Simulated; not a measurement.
# AlGaNH (triplet): PBE0, B3LYP over a scan of the distance Al1–Ga2, cc-pVDZ

How well do these functionals follow the top wave-function level for AlGaNH (triplet) over a scan of the distance Al1–Ga2?

Program: an electronic-structure code, Gaussian basis. Level of theory: cc-pVDZ, all electrons in the functionals. These are calculated values, not measurements.

Plan: PBE0, B3LYP, at 2.014 Å; 2.237 Å; 2.500 Å; 2.692 Å; 3.092 Å; 3.441 Å; 3.932 Å; 4.725 Å; 5.433 Å; 6.803 Å; 8.481 Å (not every functional at every point).

29 further runs of the same task are left out: 3 for a mislabelled method, 4 for a known fault of the program, 13 that didn't finish, 9 set aside as unsound or not needed.

**1. What is computed**

The geometry derives from a PBE0/def2-TZVP stationary point (not a proven minimum). One bond is set to the value named and the two fragments are kept rigid. No spin-orbit coupling is included. The filled d shell of Ga may be among the frozen orbitals whatever the setting's name suggests; the logs give the count.

4 atoms, charge 0, spin multiplicity 3.

Atoms are counted from 1 here; the program's logs count them from 0.

Bond lengths: Al1–Ga2 2.500 Å, Ga2–N3 1.751 Å, N3–H4 1.022 Å. Angles: Al1–Ga2–N3 166.9°, Ga2–N3–H4 114.7°.

No dispersion term is added. B3LYP takes the VWN-RPA correlation.

The geometry shown and the zero of energy belong to the point 2.500 Å. The yardstick, UCCSD(T), and other wave-function levels (R restricted, U unrestricted, valence and pair active spaces) come from earlier runs.

**2. PBE0, 2.014 Å**

The input, in.yaml:

```yaml
crystal:
  periodic: [false, false, false]
  atoms:
    - {symbol: Al, position_ang: [0.000025, -0.119823, 2.517265]}
    - {symbol: Ga, position_ang: [0.000050, -0.026931, 0.505409]}
    - {symbol: N, position_ang: [0.000016, -0.344269, -1.217044]}
    - {symbol: H, position_ang: [-0.000092, 0.491022, -1.805630]}
basis:
  gaussian: {orbitals: cc-pVDZ}
magnetization: {spin_polarized: true, initial_magnetization: 2}
hamiltonian: {xc: {name: PBE0}}
output: {orbitals: {seedname: orbitals}}
```

Started as:

```bash
$ dft run in.yaml --threads 1 --pin off --events-out ev --progress --plain --max-ram 2393MiB
```

Output:

```text
Functional definition: PBE0
  name "PBE0"
  cite "Adamo & Barone, J. Chem. Phys. 110, 6158 (1999) doi:10.1063/1.478522"
  cite "Perdew, Burke & Ernzerhof, Phys. Rev. Lett. 77, 3865 (1996) doi:10.1103/PhysRevLett.77.3865"
  parent pbe
  parameter a = 0.25
  parameter kappa = 0.804
  parameter beta = 0.06672455060314922
  exchange = (1 - a)*pbe_x(kappa = kappa, mu = beta*pi^2/3) + a*exact_x
  correlation = pbe_c(beta = beta)
686 factors; integrals over basis functions are off by at most 9.3e-4 eV
mean field evaluation 1: about -60451.3658 eV, gradient 4.9e1 eV
mean field evaluation 2: about -60284.1096 eV, gradient 1.2e2 eV
mean field evaluation 4: about -60455.0529 eV, gradient 3.6e1 eV
mean field evaluation 8: about -60464.2175 eV, gradient 2.1e-1 eV
mean field evaluation 16: about -60464.2951 eV, gradient 2.8e-1 eV
mean field evaluation 32: about -60464.2894 eV, gradient 9.2e-1 eV
mean field evaluation 64: about -60464.2475 eV, gradient 3.4e-1 eV
mean field -60464.29917129 eV, -2222.0220103710 hartree, gradient 1.9e-5 eV, S^2 2.300633; 8 other end points of the search recorded, 0 dependent functions left out
reference -60464.29919738 eV, -2222.0220113298 hartree; 27, 25 occupied and 37, 39 virtual orbitals, 686 factors
Total energy: -60464.29919738 eV, -2222.0220113298 hartree
```

It took 12 s on 1 thread of Arm Neoverse V2, shared host.

From the report: ⟨S²⟩ of the determinant 2.301 (pure triplet: 2.00).

**3. PBE0, 2.237 Å**

The input, in.yaml:

```yaml
crystal:
  periodic: [false, false, false]
  atoms:
    - {symbol: Al, position_ang: [0.000023, -0.127537, 2.684337]}
    - {symbol: Ga, position_ang: [0.000051, -0.024359, 0.449718]}
    - {symbol: N, position_ang: [0.000017, -0.341697, -1.272735]}
    - {symbol: H, position_ang: [-0.000091, 0.493594, -1.861321]}
basis:
  gaussian: {orbitals: cc-pVDZ}
magnetization: {spin_polarized: true, initial_magnetization: 2}
hamiltonian: {xc: {name: PBE0}}
output: {forces: true, orbitals: {seedname: orbitals}}
```

Launched as before.

Output (excerpt; [...] marks lines left out):

```text
Functional definition: PBE0
  name "PBE0"
  cite "Adamo & Barone, J. Chem. Phys. 110, 6158 (1999) doi:10.1063/1.478522"
  cite "Perdew, Burke & Ernzerhof, Phys. Rev. Lett. 77, 3865 (1996) doi:10.1103/PhysRevLett.77.3865"
  parent pbe
[...]
686 factors; integrals over basis functions are off by at most 9.3e-4 eV
[...]
mean field -60465.20896007 eV, -2222.0554444919 hartree, gradient 5.5e-6 eV, S^2 2.017169; 6 other end points of the search recorded, 0 dependent functions left out
[...]
reference -60465.20898592 eV, -2222.0554454418 hartree; 27, 25 occupied and 37, 39 virtual orbitals, 686 factors
Total energy: -60465.20898592 eV, -2222.0554454418 hartree
Atom 0 at     0.000023    -0.127537     2.684337 Å, force    -0.000015    -0.085589     2.288290 eV/Å
Atom 1 at     0.000051    -0.024359     0.449718 Å, force    -0.000009     0.030805    -2.575576 eV/Å
Atom 2 at     0.000017    -0.341697    -1.272735 Å, force     0.000055    -0.253819     0.454884 eV/Å
Atom 3 at    -0.000091     0.493594    -1.861321 Å, force    -0.000031     0.308603    -0.167598 eV/Å
Dipole moment:    -0.000016     0.269279     0.638398 e Å
```

Wall time 8.5 s (1 thread of Arm Neoverse V2, shared host).

From the report: ⟨S²⟩ of the determinant 2.017 (pure triplet: 2.00).

**4. PBE0, 2.500 Å**

The input, in.yaml:

```yaml
crystal:
  periodic: [false, false, false]
  atoms:
    - {symbol: Al, position_ang: [0.000021, -0.136638, 2.881445]}
    - {symbol: Ga, position_ang: [0.000052, -0.021326, 0.384016]}
    - {symbol: N, position_ang: [0.000018, -0.338664, -1.338437]}
    - {symbol: H, position_ang: [-0.000090, 0.496627, -1.927023]}
basis:
  gaussian: {orbitals: cc-pVDZ}
magnetization: {spin_polarized: true, initial_magnetization: 2}
hamiltonian: {xc: {name: PBE0}}
output: {forces: true, orbitals: {seedname: orbitals}}
```

Same command.

Output (excerpt; [...] marks lines left out):

```text
Functional definition: PBE0
  name "PBE0"
  cite "Adamo & Barone, J. Chem. Phys. 110, 6158 (1999) doi:10.1063/1.478522"
  cite "Perdew, Burke & Ernzerhof, Phys. Rev. Lett. 77, 3865 (1996) doi:10.1103/PhysRevLett.77.3865"
  parent pbe
[...]
686 factors; integrals over basis functions are off by at most 9.3e-4 eV
[...]
mean field -60465.46901048 eV, -2222.0650011683 hartree, gradient 1.5e-6 eV, S^2 2.026946; 7 other end points of the search recorded, 0 dependent functions left out
[...]
reference -60465.46903654 eV, -2222.0650021261 hartree; 27, 25 occupied and 37, 39 virtual orbitals, 686 factors
Total energy: -60465.46903654 eV, -2222.0650021261 hartree
Atom 0 at     0.000021    -0.136638     2.881445 Å, force     0.000011     0.000838     0.052163 eV/Å
Atom 1 at     0.000052    -0.021326     0.384016 Å, force    -0.000025     0.033883     0.082288 eV/Å
Atom 2 at     0.000018    -0.338664    -1.338437 Å, force     0.000048    -0.358613     0.063554 eV/Å
Atom 3 at    -0.000090     0.496627    -1.927023 Å, force    -0.000035     0.323892    -0.198005 eV/Å
Dipole moment:    -0.000015     0.244981     0.530856 e Å
```

It took 9.5 s on 1 thread of Arm Neoverse V2, shared host.

From the report: ⟨S²⟩ of the determinant 2.027 (pure triplet: 2.00).

**5. PBE0, 2.692 Å**

The input, in.yaml:

```yaml
crystal:
  periodic: [false, false, false]
  atoms:
    - {symbol: Al, position_ang: [0.000019, -0.143276, 3.025224]}
    - {symbol: Ga, position_ang: [0.000052, -0.019113, 0.336089]}
    - {symbol: N, position_ang: [0.000018, -0.336451, -1.386364]}
    - {symbol: H, position_ang: [-0.000090, 0.498840, -1.974950]}
basis:
  gaussian: {orbitals: cc-pVDZ}
magnetization: {spin_polarized: true, initial_magnetization: 2}
hamiltonian: {xc: {name: PBE0}}
output: {orbitals: {seedname: orbitals}}
```

Same command.

Output (excerpt; [...] marks lines left out):

```text
Functional definition: PBE0
  name "PBE0"
  cite "Adamo & Barone, J. Chem. Phys. 110, 6158 (1999) doi:10.1063/1.478522"
  cite "Perdew, Burke & Ernzerhof, Phys. Rev. Lett. 77, 3865 (1996) doi:10.1103/PhysRevLett.77.3865"
  parent pbe
[...]
686 factors; integrals over basis functions are off by at most 9.3e-4 eV
[...]
mean field -60465.41114351 eV, -2222.0628745964 hartree, gradient 9.7e-6 eV, S^2 2.031947; 7 other end points of the search recorded, 0 dependent functions left out
reference -60465.41116984 eV, -2222.0628755639 hartree; 27, 25 occupied and 37, 39 virtual orbitals, 686 factors
Total energy: -60465.41116984 eV, -2222.0628755639 hartree
```

Run time: 9.5 s. Hardware: 1 thread of Arm Neoverse V2, shared host.

From the report: ⟨S²⟩ of the determinant 2.032 (pure triplet: 2.00).

From 2.500 Å: +0.058 eV.

**6. PBE0, 3.092 Å**

The input, in.yaml:

```yaml
crystal:
  periodic: [false, false, false]
  atoms:
    - {symbol: Al, position_ang: [0.000015, -0.157113, 3.324905]}
    - {symbol: Ga, position_ang: [0.000054, -0.014501, 0.236196]}
    - {symbol: N, position_ang: [0.000020, -0.331839, -1.486257]}
    - {symbol: H, position_ang: [-0.000088, 0.503452, -2.074843]}
basis:
  gaussian: {orbitals: cc-pVDZ}
magnetization: {spin_polarized: true, initial_magnetization: 2}
hamiltonian: {xc: {name: PBE0}}
output: {forces: true, orbitals: {seedname: orbitals}}
```

The command is unchanged.

Output (excerpt; [...] marks lines left out):

```text
Functional definition: PBE0
  name "PBE0"
  cite "Adamo & Barone, J. Chem. Phys. 110, 6158 (1999) doi:10.1063/1.478522"
  cite "Perdew, Burke & Ernzerhof, Phys. Rev. Lett. 77, 3865 (1996) doi:10.1103/PhysRevLett.77.3865"
  parent pbe
[...]
686 factors; integrals over basis functions are off by at most 9.2e-4 eV
[...]
mean field -60465.12231428 eV, -2222.0522603179 hartree, gradient 1.9e-7 eV, S^2 2.031460; 7 other end points of the search recorded, 0 dependent functions left out
[...]
reference -60465.12234142 eV, -2222.0522613153 hartree; 27, 25 occupied and 37, 39 virtual orbitals, 686 factors
Total energy: -60465.12234142 eV, -2222.0522613153 hartree
Atom 0 at     0.000015    -0.157113     3.324905 Å, force     0.000014     0.038105    -0.734989 eV/Å
Atom 1 at     0.000054    -0.014501     0.236196 Å, force     0.000002     0.087776     1.713621 eV/Å
Atom 2 at     0.000020    -0.331839    -1.486257 Å, force     0.000025    -0.442488    -0.658733 eV/Å
Atom 3 at    -0.000088     0.503452    -2.074843 Å, force    -0.000041     0.316607    -0.319899 eV/Å
Dipole moment:    -0.000013     0.208758     0.313290 e Å
```

Run time: 14 s. Hardware: 1 thread of Arm Neoverse V2, shared host.

From the report: ⟨S²⟩ of the determinant 2.031 (pure triplet: 2.00).

From 2.500 Å: +0.347 eV.

**7. PBE0, 3.441 Å**

The input, in.yaml:

```yaml
crystal:
  periodic: [false, false, false]
  atoms:
    - {symbol: Al, position_ang: [0.000012, -0.169186, 3.586376]}
    - {symbol: Ga, position_ang: [0.000055, -0.010476, 0.149039]}
    - {symbol: N, position_ang: [0.000021, -0.327814, -1.573414]}
    - {symbol: H, position_ang: [-0.000087, 0.507477, -2.162000]}
basis:
  gaussian: {orbitals: cc-pVDZ}
magnetization: {spin_polarized: true, initial_magnetization: 2}
hamiltonian: {xc: {name: PBE0}}
output: {orbitals: {seedname: orbitals}}
```

Launched as before.

Output (excerpt; [...] marks lines left out):

```text
Functional definition: PBE0
  name "PBE0"
  cite "Adamo & Barone, J. Chem. Phys. 110, 6158 (1999) doi:10.1063/1.478522"
  cite "Perdew, Burke & Ernzerhof, Phys. Rev. Lett. 77, 3865 (1996) doi:10.1103/PhysRevLett.77.3865"
  parent pbe
[...]
686 factors; integrals over basis functions are off by at most 9.2e-4 eV
[...]
mean field -60464.90038878 eV, -2222.0441047061 hartree, gradient 8.1e-6 eV, S^2 2.029088; 7 other end points of the search recorded, 0 dependent functions left out
reference -60464.90041664 eV, -2222.0441057299 hartree; 27, 25 occupied and 37, 39 virtual orbitals, 686 factors
Total energy: -60464.90041664 eV, -2222.0441057299 hartree
```

Run time: 11 s. Hardware: 1 thread of Arm Neoverse V2, shared host.

From the report: ⟨S²⟩ of the determinant 2.029 (pure triplet: 2.00).

From 2.500 Å: +0.569 eV.

**8. PBE0, 3.932 Å**

The input, in.yaml:

```yaml
crystal:
  periodic: [false, false, false]
  atoms:
    - {symbol: Al, position_ang: [0.000007, -0.186171, 3.954235]}
    - {symbol: Ga, position_ang: [0.000056, -0.004815, 0.026419]}
    - {symbol: N, position_ang: [0.000022, -0.322153, -1.696034]}
    - {symbol: H, position_ang: [-0.000086, 0.513138, -2.284620]}
basis:
  gaussian: {orbitals: cc-pVDZ}
magnetization: {spin_polarized: true, initial_magnetization: 2}
hamiltonian: {xc: {name: PBE0}}
output: {orbitals: {seedname: orbitals}}
```

Launched as before.

Output (excerpt; [...] marks lines left out):

```text
Functional definition: PBE0
  name "PBE0"
  cite "Adamo & Barone, J. Chem. Phys. 110, 6158 (1999) doi:10.1063/1.478522"
  cite "Perdew, Burke & Ernzerhof, Phys. Rev. Lett. 77, 3865 (1996) doi:10.1103/PhysRevLett.77.3865"
  parent pbe
[...]
687 factors; integrals over basis functions are off by at most 9.2e-4 eV
[...]
mean field -60464.71835573 eV, -2222.0374151150 hartree, gradient 6.5e-6 eV, S^2 2.028132; 7 other end points of the search recorded, 0 dependent functions left out
reference -60464.71838425 eV, -2222.0374161631 hartree; 27, 25 occupied and 37, 39 virtual orbitals, 687 factors
Total energy: -60464.71838425 eV, -2222.0374161631 hartree
```

It took 12 s on 1 thread of Arm Neoverse V2, shared host.

From the report: ⟨S²⟩ of the determinant 2.028 (pure triplet: 2.00).

From 2.500 Å: +0.751 eV.

**9. PBE0, 4.725 Å**

The input, in.yaml:

```yaml
crystal:
  periodic: [false, false, false]
  atoms:
    - {symbol: Al, position_ang: [0.000000, -0.213603, 4.548352]}
    - {symbol: Ga, position_ang: [0.000059, 0.004329, -0.171620]}
    - {symbol: N, position_ang: [0.000025, -0.313009, -1.894073]}
    - {symbol: H, position_ang: [-0.000083, 0.522282, -2.482659]}
basis:
  gaussian: {orbitals: cc-pVDZ}
magnetization: {spin_polarized: true, initial_magnetization: 2}
hamiltonian: {xc: {name: PBE0}}
output: {forces: true, orbitals: {seedname: orbitals}}
```

Launched as before.

Output (excerpt; [...] marks lines left out):

```text
Functional definition: PBE0
  name "PBE0"
  cite "Adamo & Barone, J. Chem. Phys. 110, 6158 (1999) doi:10.1063/1.478522"
  cite "Perdew, Burke & Ernzerhof, Phys. Rev. Lett. 77, 3865 (1996) doi:10.1103/PhysRevLett.77.3865"
  parent pbe
[...]
687 factors; integrals over basis functions are off by at most 9.2e-4 eV
[...]
mean field -60464.61531860 eV, -2222.0336285701 hartree, gradient 8.3e-9 eV, S^2 2.028286; 6 other end points of the search recorded, 0 dependent functions left out
[...]
reference -60464.61534850 eV, -2222.0336296691 hartree; 27, 25 occupied and 37, 39 virtual orbitals, 687 factors
Total energy: -60464.61534850 eV, -2222.0336296691 hartree
Atom 0 at     0.000000    -0.213603     4.548352 Å, force     0.000001     0.003579    -0.058299 eV/Å
Atom 1 at     0.000059     0.004329    -0.171620 Å, force     0.000034     0.166153     1.413898 eV/Å
Atom 2 at     0.000025    -0.313009    -1.894073 Å, force     0.000013    -0.491472    -0.968896 eV/Å
Atom 3 at    -0.000083     0.522282    -2.482659 Å, force    -0.000048     0.321739    -0.386703 eV/Å
Dipole moment:    -0.000011     0.194852     0.215585 e Å
```

It took 17 s on 1 thread of Arm Neoverse V2, shared host.

From the report: ⟨S²⟩ of the determinant 2.028 (pure triplet: 2.00).

From 2.500 Å: +0.854 eV.

**10. PBE0, 5.433 Å**

The input, in.yaml:

```yaml
crystal:
  periodic: [false, false, false]
  atoms:
    - {symbol: Al, position_ang: [-0.000007, -0.238094, 5.078786]}
    - {symbol: Ga, position_ang: [0.000061, 0.012493, -0.348431]}
    - {symbol: N, position_ang: [0.000027, -0.304845, -2.070884]}
    - {symbol: H, position_ang: [-0.000081, 0.530446, -2.659470]}
basis:
  gaussian: {orbitals: cc-pVDZ}
magnetization: {spin_polarized: true, initial_magnetization: 2}
hamiltonian: {xc: {name: PBE0}}
output: {orbitals: {seedname: orbitals}}
```

The command is unchanged.

Output (excerpt; [...] marks lines left out):

```text
Functional definition: PBE0
  name "PBE0"
  cite "Adamo & Barone, J. Chem. Phys. 110, 6158 (1999) doi:10.1063/1.478522"
  cite "Perdew, Burke & Ernzerhof, Phys. Rev. Lett. 77, 3865 (1996) doi:10.1103/PhysRevLett.77.3865"
  parent pbe
[...]
687 factors; integrals over basis functions are off by at most 9.2e-4 eV
[...]
mean field -60464.59292149 eV, -2222.0328054915 hartree, gradient 9.4e-6 eV, S^2 2.027984; 6 other end points of the search recorded, 0 dependent functions left out
reference -60464.59295267 eV, -2222.0328066375 hartree; 27, 25 occupied and 37, 39 virtual orbitals, 687 factors
Total energy: -60464.59295267 eV, -2222.0328066375 hartree
```

It took 12 s on 1 thread of Arm Neoverse V2, shared host.

From the report: ⟨S²⟩ of the determinant 2.028 (pure triplet: 2.00).

From 2.500 Å: +0.876 eV.

**11. PBE0, 6.803 Å**

The input, in.yaml:

```yaml
crystal:
  periodic: [false, false, false]
  atoms:
    - {symbol: Al, position_ang: [-0.000019, -0.285486, 6.105193]}
    - {symbol: Ga, position_ang: [0.000065, 0.028290, -0.690567]}
    - {symbol: N, position_ang: [0.000031, -0.289048, -2.413020]}
    - {symbol: H, position_ang: [-0.000077, 0.546243, -3.001606]}
basis:
  gaussian: {orbitals: cc-pVDZ}
magnetization: {spin_polarized: true, initial_magnetization: 2}
hamiltonian: {xc: {name: PBE0}}
output: {orbitals: {seedname: orbitals}}
```

The command is unchanged.

Output (excerpt; [...] marks lines left out):

```text
Functional definition: PBE0
  name "PBE0"
  cite "Adamo & Barone, J. Chem. Phys. 110, 6158 (1999) doi:10.1063/1.478522"
  cite "Perdew, Burke & Ernzerhof, Phys. Rev. Lett. 77, 3865 (1996) doi:10.1103/PhysRevLett.77.3865"
  parent pbe
[...]
687 factors; integrals over basis functions are off by at most 9.2e-4 eV
[...]
mean field -60464.58771624 eV, -2222.0326142021 hartree, gradient 9.8e-6 eV, S^2 2.028434; 6 other end points of the search recorded, 0 dependent functions left out
reference -60464.58774929 eV, -2222.0326154168 hartree; 27, 25 occupied and 37, 39 virtual orbitals, 687 factors
Total energy: -60464.58774929 eV, -2222.0326154168 hartree
```

Wall time 12 s (1 thread of Arm Neoverse V2, shared host).

From the report: ⟨S²⟩ of the determinant 2.028 (pure triplet: 2.00).

From 2.500 Å: +0.881 eV.

The fields below are evaluated on a grid from the run's orbitals.

Frontier orbitals at PBE0/cc-pVDZ (alpha spin), with the share of their density that lies nearest to each atom:

```tsv
orbital	energy (eV)	lies on
HOMO-1	-7.01	N3 77 %; Ga2 14 %; H4 9 %
HOMO	-3.94	Al1 99 %
LUMO	-2.02	Al1 100 %
```

ELF in a plane through or near 4 of the atoms.

Ten even steps from ' ' (0.00) to '@' (0.99):
```
                                                        
                                                        
                        ....                    ....    
                      ..--++--          ........--==::  
                ....  ::++##%%==        ==**====##%%**::
                ##++..::==**@@##      ::##%%##**%%@@%%==
              ::@@%%::::::==%%@@..    ==@@@@##==@@@@@@**
              ==@@@@==::..::**@@--    ++@@@@==..##@@@@##
              ==@@@@**::----++@@==    **@@@@..++--@@@@%%
              --@@@@**::++++==@@++    ##@@@@::##..@@@@%%
                **##::--****--@@==    ##@@@@::##..@@@@%%
                --**++++----==@@==    ##@@@@::----@@@@##
                --##++++....++@@--    **@@@@**..**@@@@**
                --##%%++..::**%%..    ++@@@@%%++%%@@%%==
                ::####--..::##**      --%%@@%%****%%**::
                ..++++::  ::++::      ..**%%**====++--  
                  ....                  ::--::..  ..    
                                          ..            
                                                        
                                                        
```
The map spans 17.4 Å across and 6.0 Å up, centred on the molecule. Atoms in the plane (x, y in Å): Al1 (6.1, 0.0), Ga2 (-0.7, 0.0), N3 (-2.4, -0.4), H4 (-3.0, 0.4).

log10 of the density (e/Å³) in the same plane.

Values, 10 rows by 14 columns:
```
-4.0 -4.0 -4.0 -4.0 -4.0 -3.9 -3.3 -3.3 -4.0 -4.0 -3.5 -3.3 -3.1 -3.4
-4.0 -4.0 -4.0 -4.0 -3.7 -3.1 -2.5 -2.6 -3.4 -3.7 -2.9 -2.6 -2.4 -2.8
-4.0 -4.0 -4.0 -3.9 -2.4 -2.0 -1.5 -1.8 -2.8 -3.1 -2.2 -1.6 -1.5 -2.2
-4.0 -4.0 -4.0 -3.4 -1.3 -1.1 -0.8 -1.1 -2.4 -2.8 -1.7 -1.0 -0.9 -1.8
-4.0 -4.0 -4.0 -3.1 -0.5 -0.3  0.6 -0.6 -2.2 -2.6 -1.4 -0.4 -0.5 -1.5
-4.0 -4.0 -4.0 -3.2 -0.6  0.9  1.3 -0.4 -2.1 -2.6 -1.4  0.0 -0.3 -1.5
-4.0 -4.0 -4.0 -3.5 -0.9  0.5 -0.2 -0.9 -2.3 -2.7 -1.6 -0.7 -0.8 -1.7
-4.0 -4.0 -4.0 -4.0 -1.5 -0.5 -1.2 -1.5 -2.7 -2.9 -1.9 -1.3 -1.4 -2.1
-4.0 -4.0 -4.0 -4.0 -2.6 -1.8 -2.3 -2.5 -3.3 -3.4 -2.5 -2.1 -2.3 -2.7
-4.0 -4.0 -4.0 -4.0 -3.8 -3.1 -3.2 -3.2 -3.9 -3.9 -3.1 -2.8 -3.0 -3.3
```
The map spans 17.4 Å across and 6.0 Å up, centred on the molecule. Atoms in the plane (x, y in Å): Al1 (6.1, 0.0), Ga2 (-0.7, 0.0), N3 (-2.4, -0.4), H4 (-3.0, 0.4).

On the surface of density 0.002 e/bohr³ the electrostatic potential runs from -1.42 V near N3 to 1.74 V near Al1.

The spin density lies nearest to Al1 46 %; N3 28 %; Ga2 23 %.

**12. B3LYP, 2.014 Å**

The input, in.yaml:

```yaml
crystal:
  periodic: [false, false, false]
  atoms:
    - {symbol: Al, position_ang: [0.000025, -0.119823, 2.517265]}
    - {symbol: Ga, position_ang: [0.000050, -0.026931, 0.505409]}
    - {symbol: N, position_ang: [0.000016, -0.344269, -1.217044]}
    - {symbol: H, position_ang: [-0.000092, 0.491022, -1.805630]}
basis:
  gaussian: {orbitals: cc-pVDZ}
magnetization: {spin_polarized: true, initial_magnetization: 2}
hamiltonian: {xc: {name: B3LYP}}
```

Launched as before.

Output (excerpt; [...] marks lines left out):

```text
Functional definition: B3LYP
  name "B3LYP"
  cite "Stephens, Devlin, Chabalowski & Frisch, J. Phys. Chem. 98, 11623 (1994) doi:10.1021/j100096a001"
  cite "Becke, Phys. Rev. A 38, 3098 (1988) doi:10.1103/PhysRevA.38.3098"
  cite "Lee, Yang & Parr, Phys. Rev. B 37, 785 (1988) doi:10.1103/PhysRevB.37.785"
  cite "Vosko, Wilk & Nusair, Can. J. Phys. 58, 1200 (1980) doi:10.1139/p80-159"
[...]
686 factors; integrals over basis functions are off by at most 9.3e-4 eV
[...]
mean field -60477.79156724 eV, -2222.5178467766 hartree, gradient 1.0e-5 eV, S^2 2.018111; 7 other end points of the search recorded, 0 dependent functions left out
reference -60477.79176949 eV, -2222.5178542091 hartree; 27, 25 occupied and 37, 39 virtual orbitals, 686 factors
Total energy: -60477.79176949 eV, -2222.5178542091 hartree
```

Wall time 9 s (1 thread of Arm Neoverse V2, shared host).

From the report: ⟨S²⟩ of the determinant 2.018 (pure triplet: 2.00).

(Continued in part 2 of 2.)
